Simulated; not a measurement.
Program: an electronic-structure code.

input.yaml

```yaml
accuracy: low
crystal:
  lattice:
    - [-4.578891, -5.672112, 0.0]
    - [4.578891, -5.672112, 0.0]
    - [0.0, 0.0, 10.071286]
  atoms:
    - { symbol: Eu, position: [0.30550573, 0.18508241, 0.06854154] }
    - { symbol: Eu, position: [0.53954832, 0.4253017, 0.50448149] }
    - { symbol: Al, position: [0.38137147, 0.77191423, 0.02329359] }
    - { symbol: Al, position: [0.91178933, 0.39993545, 0.23895299] }
    - { symbol: Al, position: [0.13545266, 0.62298376, 0.84610025] }
    - { symbol: Al, position: [0.07904038, 0.7155618, 0.17192458] }
    - { symbol: Al, position: [1.02423222, 0.27755602, 0.69654958] }
    - { symbol: Ag, position: [0.30337487, 0.26810226, 0.3490454] }
    - { symbol: Ag, position: [0.46548817, 0.48475994, 0.85959077] }
    - { symbol: Ag, position: [0.47212811, 0.51344269, 0.16777005] }
    - { symbol: Ag, position: [0.33900051, 0.26678063, 0.67449495] }
    - { symbol: Ag, position: [-0.03085417, 0.55474547, 0.4297657] }
    - { symbol: Eu, position: [0.72939033, 0.76016863, -0.04895494] }
    - { symbol: Eu, position: [0.00778298, 0.02573429, 0.50188524] }
    - { symbol: Al, position: [0.71786228, 0.23866887, 0.00421843] }
    - { symbol: Al, position: [0.3155567, 0.86373267, 0.30850418] }
    - { symbol: Al, position: [0.72480735, 0.13742304, 0.73066328] }
    - { symbol: Al, position: [0.66982178, 0.1200779, 0.28974228] }
    - { symbol: Al, position: [0.38507571, 0.96866152, 0.80967218] }
    - { symbol: Ag, position: [0.71639112, 0.79582337, 0.28994816] }
    - { symbol: Ag, position: [0.00090914, 0.00838712, 0.8359946] }
    - { symbol: Ag, position: [-0.03892559, 0.03984633, 0.10631922] }
    - { symbol: Ag, position: [0.82451932, 0.70830635, 0.67840791] }
    - { symbol: Ag, position: [0.52737948, -0.06087074, 0.52474339] }
basis:
  ecutwfc: 420.0
kpoints:
  mp_grid: { grid: [2, 2, 2] }
hamiltonian:
  xc: pbesol
scf:
  occupations: { method: fermi_dirac, width: 0.24 }
  lower_state_search: "off"
  max_iter: 91
md:
  timestep: 2
  n_steps: 25
  ensemble: nve
  temperature: 2240.0
  initial_velocities: maxwell_boltzmann
  seed: 911519
  friction: 0.01
```

Launched with:

```bash
$ dft run input.yaml --threads 4 --pin off --max-ram 10240MiB --backend cpu --events-out ev --progress --plain --runs-dir out
```

**Question.** What happens when this is run?

**Answer.** The input was rejected before any iteration.

```
Error: invalid value for `md.friction`: only applies to ensemble: nvt_langevin or npt_langevin — drop it or switch ensemble
```

The PBEsol dynamics run behind this (24 atoms in its input) lasted 0.02 s of wall time on 4 threads of Intel Xeon Platinum 8488C (Sapphire Rapids). The host was shared, so the time is rough. The program was a development build.
